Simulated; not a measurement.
# BClH₄N₂: a few dozen steps of dynamics

What does BClH₄N₂ do in its first 30 fs with a Nosé-Hoover thermostat, with the temperature set to 300 K?

The runs use an electronic-structure code, Gaussian basis; revPBE/6-31G*.

### 1 The geometry

An earlier PBE0-D4 in a triple-zeta def2 set relaxation fixed the geometry.

SMILES `NB(N)Cl`, 8 atoms, charge 0, spin multiplicity 1.

Atoms are counted from 1 here; the program's logs count them from 0.

Bond lengths: N1–B2 1.404 Å, N1–H5 1.003 Å, N1–H6 1.004 Å, B2–N3 1.404 Å, B2–Cl4 1.790 Å, N3–H7 1.003 Å, N3–H8 1.004 Å. Angles: B2–N1–H5 121.8°, B2–N1–H6 123.7°, H5–N1–H6 114.5°, N1–B2–N3 124.6°, N1–B2–Cl4 117.7°, N3–B2–Cl4 117.7°, B2–N3–H7 121.8°, B2–N3–H8 123.7°, H7–N3–H8 114.5°.

### 2 The run

Input file in.yaml:

```yaml
crystal:
  periodic: [false, false, false]
  atoms:
    - {symbol: N, position_ang: [-0.208041, 1.232158, -0.182996]}
    - {symbol: B, position_ang: [-0.246561, -0.169739, -0.246700]}
    - {symbol: N, position_ang: [0.583032, -1.024699, 0.496048]}
    - {symbol: Cl, position_ang: [-1.437172, -0.919852, -1.352728]}
    - {symbol: H, position_ang: [-0.821632, 1.803057, -0.733595]}
    - {symbol: H, position_ang: [0.422791, 1.745401, 0.405360]}
    - {symbol: H, position_ang: [0.519284, -2.022357, 0.417362]}
    - {symbol: H, position_ang: [1.280398, -0.701169, 1.141446]}
basis:
  gaussian: {orbitals: "6-31G*"}
hamiltonian: {xc: {name: revPBE}}
md: {timestep: 1 fs, n_steps: 30, ensemble: nvt_nose_hoover, temperature: 300, initial_velocities: maxwell_boltzmann, seed: 967}
```

Command:

```
$ dft run in.yaml --threads 4 --pin off --events-out ev --progress --plain --max-ram 10444MiB
```

The log of the run:

```text
Functional definition: revPBE
  name "revPBE"
  cite "Zhang & Yang, Phys. Rev. Lett. 80, 890 (1998) doi:10.1103/PhysRevLett.80.890"
  cite "Perdew, Burke & Ernzerhof, Phys. Rev. Lett. 77, 3865 (1996) doi:10.1103/PhysRevLett.77.3865"
  parameter kappa = 1.245
  parameter beta = 0.06672455060314922
  exchange = pbe_x(kappa = kappa, mu = beta*pi^2/3)
  correlation = pbe_c(beta = beta)
908 factors; their error is unknown
mean field evaluation 1: about -16232.5390 eV, gradient 7.5e1 eV
mean field evaluation 2: about -16214.3188 eV, gradient 1.1e2 eV
mean field evaluation 4: about -16243.4765 eV, gradient 3.9e0 eV
mean field evaluation 8: about -16243.5137 eV, gradient 9.0e-2 eV
mean field evaluation 16: about -16243.4709 eV, gradient 6.2e-5 eV
mean field -16243.47091477 eV, -596.9365458976 hartree, gradient 6.2e-5 eV, S^2 0.000000; 0 other end points of the search recorded, 0 dependent functions left out
the calculation of the forces begins
reference -16243.47094549 eV, -596.9365470266 hartree; 20, 20 occupied and 52, 52 virtual orbitals, 908 factors
md step     0: t =     0.00 fs  T =   300.0 K  F+E_penalty+E_count = -16243.47091477 eV  E_kin = 0.232668 eV  conserved = -16243.23824677 eV  (26 SCF iters)
these checks for a lower state are left out or cut short: starts, cluster_reference, orbital_swaps, neighbouring_geometries, increment
908 factors; their error is unknown
mean field -16243.47552106 eV, -596.9367151759 hartree, gradient 2.2e-5 eV, S^2 0.000000; 0 other end points of the search recorded, 0 dependent functions left out
the calculation of the forces begins
reference -16243.47555174 eV, -596.9367163031 hartree; 20, 20 occupied and 52, 52 virtual orbitals, 908 factors
md step     1: t =     1.00 fs  T =   305.9 K  F+E_penalty+E_count = -16243.47552106 eV  E_kin = 0.237209 eV  conserved = -16243.23831154 eV  (29 SCF iters)
these checks for a lower state are left out or cut short: starts, cluster_reference, orbital_swaps, neighbouring_geometries, increment
908 factors; their error is unknown
mean field -16243.43725984 eV, -596.9353091020 hartree, gradient 2.5e-5 eV, S^2 0.000000; 0 other end points of the search recorded, 0 dependent functions left out
the calculation of the forces begins
reference -16243.43729042 eV, -596.9353102258 hartree; 20, 20 occupied and 52, 52 virtual orbitals, 908 factors
md step     2: t =     2.00 fs  T =   261.0 K  F+E_penalty+E_count = -16243.43725984 eV  E_kin = 0.202390 eV  conserved = -16243.23486939 eV  (29 SCF iters)
[... from here on, the SCF cycles and remarks between the steps are left out ...]
md step     3: t =     3.00 fs  T =   222.7 K  F+E_penalty+E_count = -16243.40551477 eV  E_kin = 0.172752 eV  conserved = -16243.23276718 eV  (29 SCF iters)
md step     4: t =     4.00 fs  T =   228.7 K  F+E_penalty+E_count = -16243.41169767 eV  E_kin = 0.177336 eV  conserved = -16243.23437931 eV  (30 SCF iters)
md step     5: t =     5.00 fs  T =   249.8 K  F+E_penalty+E_count = -16243.43163739 eV  E_kin = 0.193767 eV  conserved = -16243.23790997 eV  (28 SCF iters)
md step     6: t =     6.00 fs  T =   229.3 K  F+E_penalty+E_count = -16243.41567737 eV  E_kin = 0.177845 eV  conserved = -16243.23790088 eV  (28 SCF iters)
md step     7: t =     7.00 fs  T =   173.5 K  F+E_penalty+E_count = -16243.36768929 eV  E_kin = 0.134545 eV  conserved = -16243.23324508 eV  (28 SCF iters)
md step     8: t =     8.00 fs  T =   154.0 K  F+E_penalty+E_count = -16243.35198445 eV  E_kin = 0.119472 eV  conserved = -16243.23264922 eV  (28 SCF iters)
md step     9: t =     9.00 fs  T =   181.1 K  F+E_penalty+E_count = -16243.37721336 eV  E_kin = 0.140489 eV  conserved = -16243.23691093 eV  (29 SCF iters)
md step    10: t =    10.00 fs  T =   189.1 K  F+E_penalty+E_count = -16243.38437088 eV  E_kin = 0.146652 eV  conserved = -16243.23797211 eV  (30 SCF iters)
md step    11: t =    11.00 fs  T =   154.3 K  F+E_penalty+E_count = -16243.35461100 eV  E_kin = 0.119668 eV  conserved = -16243.23526795 eV  (30 SCF iters)
md step    12: t =    12.00 fs  T =   120.2 K  F+E_penalty+E_count = -16243.32576397 eV  E_kin = 0.093245 eV  conserved = -16243.23291197 eV  (30 SCF iters)
md step    13: t =    13.00 fs  T =   128.6 K  F+E_penalty+E_count = -16243.33288358 eV  E_kin = 0.099739 eV  conserved = -16243.23361049 eV  (29 SCF iters)
md step    14: t =    14.00 fs  T =   166.3 K  F+E_penalty+E_count = -16243.36519666 eV  E_kin = 0.129011 eV  conserved = -16243.23675070 eV  (30 SCF iters)
md step    15: t =    15.00 fs  T =   180.5 K  F+E_penalty+E_count = -16243.37727412 eV  E_kin = 0.139955 eV  conserved = -16243.23801420 eV  (29 SCF iters)
md step    16: t =    16.00 fs  T =   154.3 K  F+E_penalty+E_count = -16243.35345597 eV  E_kin = 0.119634 eV  conserved = -16243.23465201 eV  (30 SCF iters)
md step    17: t =    17.00 fs  T =   140.2 K  F+E_penalty+E_count = -16243.34050617 eV  E_kin = 0.108753 eV  conserved = -16243.23271362 eV  (27 SCF iters)
md step    18: t =    18.00 fs  T =   167.9 K  F+E_penalty+E_count = -16243.36486196 eV  E_kin = 0.130217 eV  conserved = -16243.23575506 eV  (30 SCF iters)
md step    19: t =    19.00 fs  T =   192.1 K  F+E_penalty+E_count = -16243.38543824 eV  E_kin = 0.148970 eV  conserved = -16243.23776555 eV  (29 SCF iters)
md step    20: t =    20.00 fs  T =   176.1 K  F+E_penalty+E_count = -16243.37135059 eV  E_kin = 0.136551 eV  conserved = -16243.23629955 eV  (30 SCF iters)
md step    21: t =    21.00 fs  T =   142.0 K  F+E_penalty+E_count = -16243.34233237 eV  E_kin = 0.110103 eV  conserved = -16243.23391443 eV  (31 SCF iters)
md step    22: t =    22.00 fs  T =   131.5 K  F+E_penalty+E_count = -16243.33359070 eV  E_kin = 0.101955 eV  conserved = -16243.23349126 eV  (30 SCF iters)
md step    23: t =    23.00 fs  T =   151.0 K  F+E_penalty+E_count = -16243.35088217 eV  E_kin = 0.117091 eV  conserved = -16243.23583559 eV  (31 SCF iters)
md step    24: t =    24.00 fs  T =   159.9 K  F+E_penalty+E_count = -16243.35984341 eV  E_kin = 0.124049 eV  conserved = -16243.23805909 eV  (31 SCF iters)
md step    25: t =    25.00 fs  T =   125.6 K  F+E_penalty+E_count = -16243.33103803 eV  E_kin = 0.097374 eV  conserved = -16243.23614189 eV  (31 SCF iters)
md step    26: t =    26.00 fs  T =    81.4 K  F+E_penalty+E_count = -16243.29344689 eV  E_kin = 0.063149 eV  conserved = -16243.23294071 eV  (31 SCF iters)
md step    27: t =    27.00 fs  T =    77.5 K  F+E_penalty+E_count = -16243.29156206 eV  E_kin = 0.060096 eV  conserved = -16243.23424396 eV  (31 SCF iters)
md step    28: t =    28.00 fs  T =    96.5 K  F+E_penalty+E_count = -16243.30878833 eV  E_kin = 0.074834 eV  conserved = -16243.23689147 eV  (30 SCF iters)
md step    29: t =    29.00 fs  T =    93.7 K  F+E_penalty+E_count = -16243.30616049 eV  E_kin = 0.072647 eV  conserved = -16243.23663455 eV  (30 SCF iters)
these checks for a lower state are left out or cut short: starts, cluster_reference, orbital_swaps, neighbouring_geometries, increment
908 factors; their error is unknown
mean field -16243.28487586 eV, -596.9297090941 hartree, gradient 7.2e-6 eV, S^2 0.000000; 0 other end points of the search recorded, 0 dependent functions left out
the calculation of the forces begins
reference -16243.28490671 eV, -596.9297102276 hartree; 20, 20 occupied and 52, 52 virtual orbitals, 908 factors
908 factors; their error is unknown
mean field evaluation 256: about -16243.2848 eV, gradient 2.4e-1 eV
mean field -16243.28487586 eV, -596.9297090941 hartree, gradient 1.1e-5 eV, S^2 0.000000; 1 other end points of the search recorded, 0 dependent functions left out
the calculation of the forces begins
reference -16243.28490671 eV, -596.9297102276 hartree; 20, 20 occupied and 52, 52 virtual orbitals, 908 factors
md step    30: t =    30.00 fs  T =    69.4 K  F+E_penalty+E_count = -16243.28487586 eV  E_kin = 0.053829 eV  conserved = -16243.23433466 eV  (27 SCF iters)
Total energy: -16243.28490671 eV, -596.9297102276 hartree
Atom 0 at    -0.253695     1.224738    -0.194336 Å, force    -0.229065     2.130943    -0.640233 eV/Å
Atom 1 at    -0.181989    -0.156083    -0.199479 Å, force    -0.699032    -1.348292    -0.599849 eV/Å
Atom 2 at     0.587358    -1.065553     0.563333 Å, force     0.382273    -1.658242    -0.545723 eV/Å
Atom 3 at    -1.447497    -0.900634    -1.364912 Å, force     0.388602    -0.060818     0.350041 eV/Å
Atom 4 at    -0.858394     1.584693    -0.955259 Å, force     0.468852     0.145981     0.727060 eV/Å
Atom 5 at     0.386761     1.933419     0.192193 Å, force    -0.266474    -0.583908    -0.086473 eV/Å
Atom 6 at     0.634862    -2.044254     0.173607 Å, force    -0.109523     1.219554     0.652149 eV/Å
Atom 7 at     1.482535    -0.800444     0.964736 Å, force     0.064367     0.154783     0.143028 eV/Å
Dipole moment:     0.628806     0.335890     0.186105 e Å
```

It took 15 s on 4 threads of Arm Neoverse V2, shared host.

### 3 Frames and traces

Every 2 steps, with energies from the start:

```tsv
time (fs)	T (K)	potential (meV)	conserved (meV)	B2–Cl4 (Å)
0.0	300	0.0	0.00	1.790
2.0	261	33.7	3.38	1.788
4.0	229	59.2	3.87	1.785
6.0	229	55.2	0.35	1.782
8.0	154	118.9	5.60	1.780
10.0	189	86.5	0.27	1.778
12.0	120	145.2	5.33	1.778
14.0	166	105.7	1.50	1.780
16.0	154	117.5	3.60	1.786
18.0	168	106.1	2.49	1.795
20.0	176	99.6	1.95	1.807
22.0	131	137.3	4.76	1.822
24.0	160	111.1	0.19	1.838
26.0	81	177.5	5.31	1.853
28.0	96	162.1	1.36	1.866
30.0	69	186.0	3.91	1.875
```

Positions (Å) and forces (eV/Å) at 30.0 fs:

```xyz
8

N    -0.254    1.225   -0.194   -0.229    2.131   -0.640
B    -0.182   -0.156   -0.199   -0.699   -1.348   -0.600
N     0.587   -1.066    0.563    0.382   -1.658   -0.546
Cl   -1.447   -0.901   -1.365    0.389   -0.061    0.350
H    -0.858    1.585   -0.955    0.469    0.146    0.727
H     0.387    1.933    0.192   -0.266   -0.584   -0.086
H     0.635   -2.044    0.174   -0.110    1.220    0.652
H     1.483   -0.800    0.965    0.064    0.155    0.143
```

### 4 What came out

```
                              quantity                         value
                                length            30 steps of 1.0 fs
     temperature, first and last frame                     300, 69 K
              temperature, second half  mean 134 K, from 69 to 192 K
                swing of the potential                       191 meV
largest change of the conserved energy                      5.60 meV
                       range of B2–Cl4              1.777 to 1.875 Å
```

In words: From 300 K at the start the temperature swings between 69 and 306 K: with 8 atoms it has no steady value yet; starting near a minimum, about half of the kinetic energy flows into the potential. The conserved energy moves by 5.60 meV, 2.9 % of the potential's swing, so the step is short enough for this stretch. B2–Cl4 swings most, by 0.10 Å; no bond breaks. A run of 30 fs gives no averages.
